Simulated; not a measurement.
This script for a ranking of polymorphs by energy of 2 structures of CuAu with the program's Python interface holds a mistake.

Script `cuau.py`:
```python
# -*- coding: utf-8 -*-
"""Polymorphs of CuAu, after relaxing cells and atoms."""

import dft as az
import numpy as np
import pandas as pd
import spglib

params = {
    "xc": "pbesol",
    "kmesh": (4, 4, 4),
    "k_spacing": 0.3,
    "occupations": "fermi_dirac",
    "width_ev": 0.1,
}

PHASES = {
    "R-3m": (
        [[1.443057, 0.833149, 4.256171], [-1.443057, 0.833149, 4.256171], [0.0, -1.666299, 4.256171]],
        [
            ("Cu", [0.5, 0.5, 0.5]),
            ("Au", [0.0, 0.0, 0.0]),
        ],
    ),
    "P4/mmm": (
        [[2.810749, 0.0, 0.0], [0.0, 2.810749, 0.0], [0.0, 0.0, 3.685]],
        [
            ("Cu", [0.5, 0.5, 0.5]),
            ("Au", [0.0, 0.0, 0.0]),
        ],
    ),
}


def build(vectors, sites):
    crystal = az.Crystal(lattice=az.Lattice.of(vectors))
    for symbol, position in sites:
        crystal = crystal.atom(symbol, position)
    return crystal


def solve(name, crystal):
    calc = (
        crystal.calculation()
        .functional(params["xc"])
        .basis(31 * az.Ry)
        .kpoints(*params["kmesh"], spacing=params["k_spacing"])
        .occupations(params["occupations"], width=params["width_ev"])
        .stress()
        .band_table()
    )
    calc = calc.relax(force_tolerance=0.02, max_steps=30, cell=True)
    return calc.run(threads=1, pin="off")


def pressure_gpa(outcome):
    return float(np.trace(outcome.report["stress_gpa"]) / 3)


def space_group(outcome):
    sites = outcome.report["lattice"]["sites"]
    kinds = sorted({site["symbol"] for site in sites})
    cell = (outcome.lattice.cell_ang, [site["position_frac"] for site in sites], [kinds.index(site["symbol"]) for site in sites])
    return spglib.get_spacegroup(cell, symprec=0.01)


def volume_per_atom(outcome):
    return abs(np.linalg.det(outcome.lattice.cell_ang)) / len(outcome.lattice.sites)


def main():
    phases = {name: build(*cell) for name, cell in PHASES.items()}

    done = {}
    for name, crystal in phases.items():
        done[name] = solve(name, crystal)
        print(f"{name}: {done[name].report['energy_sigma0_ev']:.4f} eV, {len(done[name].lattice.sites)} atoms")

    energy = {name: o.report["energy_sigma0_ev"] / len(o.lattice.sites) for name, o in done.items()}
    lowest = min(energy.values())
    rows = [(name, len(o.lattice.sites), 1000 * (energy[name] - lowest), pressure_gpa(o), space_group(o), volume_per_atom(o)) for name, o in done.items()]
    rows.sort(key=lambda row: row[2])
    print(pd.DataFrame(rows, columns=["phase", "atoms", "dE (meV/atom)", "P (GPa)", "space group", "V (A^3/atom)"]).round(4).to_string(index=False))
    print("lowest in energy:", rows[0][0])


if __name__ == "__main__":
    main()
```

```console
$ python cuau.py
Traceback (most recent call last):
  File "cuau.py", line 88, in <module>
    main()
    ~~~~^^
  File "cuau.py", line 76, in main
    done[name] = solve(name, crystal)
                 ~~~~~^^^^^^^^^^^^^^^
  File "cuau.py", line 44, in solve
    crystal.calculation()
    ~~~~~~~~~~~~~~~~~~~~~
    .functional(params["xc"])
    ~~~~~~~~~~~~~~~~~~~~~~~~~
    .basis(31 * az.Ry)
    ~~~~~~~~~~~~~~~~~~
    .kpoints(*params["kmesh"], spacing=params["k_spacing"])
    ~~~~~~~~^^^^^^^^^^^^^^^^^^^^^^^^^^^^^^^^^^^^^^^^^^^^^^^
  ...
dft.errors.InputError: .kpoints(mesh=…, spacing=…): a call gives one of these, and each replaces what the others stated  [kpoints.mp_grid]
```
(Library frames cut from the traceback.)

Why does it end like this?

The fault: mesh divisions and a spacing exclude each other. The correction:

The script, `cuau.py`:
```python
# -*- coding: utf-8 -*-
"""Polymorphs of CuAu, after relaxing cells and atoms."""

import dft as az
import numpy as np
import pandas as pd
import spglib

params = {
    "xc": "pbesol",
    "k_spacing": 0.16,
    "occupations": "fermi_dirac",
    "width_ev": 0.1,
}

PHASES = {
    "R-3m": (
        [[1.443057, 0.833149, 4.256171], [-1.443057, 0.833149, 4.256171], [0.0, -1.666299, 4.256171]],
        [
            ("Cu", [0.5, 0.5, 0.5]),
            ("Au", [0.0, 0.0, 0.0]),
        ],
    ),
    "P4/mmm": (
        [[2.810749, 0.0, 0.0], [0.0, 2.810749, 0.0], [0.0, 0.0, 3.685]],
        [
            ("Cu", [0.5, 0.5, 0.5]),
            ("Au", [0.0, 0.0, 0.0]),
        ],
    ),
}


def build(vectors, sites):
    crystal = az.Crystal(lattice=az.Lattice.of(vectors))
    for symbol, position in sites:
        crystal = crystal.atom(symbol, position)
    return crystal


def solve(name, crystal):
    calc = (
        crystal.calculation()
        .functional(params["xc"])
        .basis(31 * az.Ry)
        .kpoints(spacing=params["k_spacing"])
        .occupations(params["occupations"], width=params["width_ev"])
        .stress()
        .band_table()
    )
    calc = calc.relax(force_tolerance=0.02, max_steps=30, cell=True)
    return calc.run(threads=1, pin="off")


def pressure_gpa(outcome):
    return float(np.trace(outcome.report["stress_gpa"]) / 3)


def space_group(outcome):
    sites = outcome.report["lattice"]["sites"]
    kinds = sorted({site["symbol"] for site in sites})
    cell = (outcome.lattice.cell_ang, [site["position_frac"] for site in sites], [kinds.index(site["symbol"]) for site in sites])
    return spglib.get_spacegroup(cell, symprec=0.01)


def volume_per_atom(outcome):
    return abs(np.linalg.det(outcome.lattice.cell_ang)) / len(outcome.lattice.sites)


def main():
    phases = {name: build(*cell) for name, cell in PHASES.items()}

    done = {}
    for name, crystal in phases.items():
        done[name] = solve(name, crystal)
        print(f"{name}: {done[name].report['energy_sigma0_ev']:.4f} eV, {len(done[name].lattice.sites)} atoms")

    energy = {name: o.report["energy_sigma0_ev"] / len(o.lattice.sites) for name, o in done.items()}
    lowest = min(energy.values())
    rows = [(name, len(o.lattice.sites), 1000 * (energy[name] - lowest), pressure_gpa(o), space_group(o), volume_per_atom(o)) for name, o in done.items()]
    rows.sort(key=lambda row: row[2])
    print(pd.DataFrame(rows, columns=["phase", "atoms", "dE (meV/atom)", "P (GPa)", "space group", "V (A^3/atom)"]).round(4).to_string(index=False))
    print("lowest in energy:", rows[0][0])


if __name__ == "__main__":
    main()
```


```console
$ python cuau.py
R-3m: -19595.8234 eV, 2 atoms
P4/mmm: -19595.9849 eV, 2 atoms
 phase  atoms  dE (meV/atom)  P (GPa)  space group  V (A^3/atom)
P4/mmm      2         0.0000   0.0151 P4/mmm (123)       14.2134
  R-3m      2        80.7433   0.0176   R-3m (166)       14.4998
lowest in energy: P4/mmm
```

Reading the output:
- Absolute energies stand on the zero of these potentials, so only differences at equal settings mean something.
- Pressure is positive in compression.
- Spin-orbit coupling, which matters for elements this heavy, is left out.
- The cells come from databases of deposited and of computed structures, and not all need be stable phases.
- The ranking holds among these structures alone, at zero temperature; the ground state may be another structure. Differences under 10 to 15 meV an atom lie within the error of mesh and functional.
- The whole script took 3.7 min on 1 thread of Arm Neoverse V1 (shared host), peak memory 0.7 GiB.
